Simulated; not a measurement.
ScTlTe2: convergence with smearing width

Input of the first run (smearing width 0.3 eV); the others differ in this setting and in those tied to it:

Contents of input.yaml:

```yaml
crystal:
  lattice:
    - [2.1369024629, 1.2337412122, 8.073167017]
    - [-2.1369024629, 1.2337412122, 8.073167017]
    - [0.0, -2.4674824244, 8.073167017]
  atoms:
    - { symbol: Tl, position: [0.5, 0.5, 0.5] }
    - { symbol: Te, position: [0.26551504, 0.26551504, 0.26551504] }
    - { symbol: Te, position: [0.73448496, 0.73448496, 0.73448496] }
    - { symbol: Sc, position: [0.0, 0.0, 0.0] }
hamiltonian:
  xc: pbesol
  pseudopotentials: { kind: paw }
kpoints:
  mp_grid: { grid: [6, 6, 6] }
scf:
  occupations: { method: gaussian, width: 0.3 }
output:
  forces: true
  stress: true
  eigenvalues: true
```

Potentials or basis: built-in PAW.

The run is started by

```bash
$ dft run input.yaml --threads 2 --pin off --max-ram 5632MiB --backend cpu --events-out ev --progress --plain --runs-dir out
```

The cell comes from a database or a generator and needn't be the stable form of this composition.

Hardware: 2 threads of Arm Neoverse V2 (shared host).

| smearing width | energy less the tightest run, at zero smearing (meV/atom) | largest force (eV/Å) | SCF cycles | CPU time (s) | peak memory (GiB) |
| --- | --- | --- | --- | --- | --- |
| 0.3 eV | -0.05 | 0.059 | 7 | 6.6 | 0.45 |
| 0.2 eV | -0.24 | 0.061 | 7 | 6.8 | 0.45 |
| 0.15 eV | -0.20 | 0.062 | 7 | 6.7 | 0.45 |
| 0.1 eV | -0.13 | 0.062 | 7 | 6.5 | 0.45 |
| 0.05 eV | -0.05 | 0.062 | 7 | 7 | 0.45 |
| 0.025 eV | -0.02 | 0.062 | 7 | 6.7 | 0.45 |
| 0.01 eV | 0.00 | 0.062 | 7 | 6.6 | 0.45 |
| 0.005 eV | 0.00 | 0.062 | 7 | 7.1 | 0.45 |

Against the tightest run, the energy stays within 1 meV/atom from 0.3 eV on; the largest force stays within 0.005 eV/Å from 0.3 eV on. Narrower smearing needs a denser k mesh, so at a fixed mesh the narrowest width isn't the most accurate. The tightest run that finished is the yardstick and may itself not be fully converged.

Caveat, for the tightest run too: the PAW data sets come from PBE, with cores solved anew for the run's functional, which leaves a small shift of forces and pressure. Spin-orbit coupling is left out, which matters for the levels of Te, Tl.
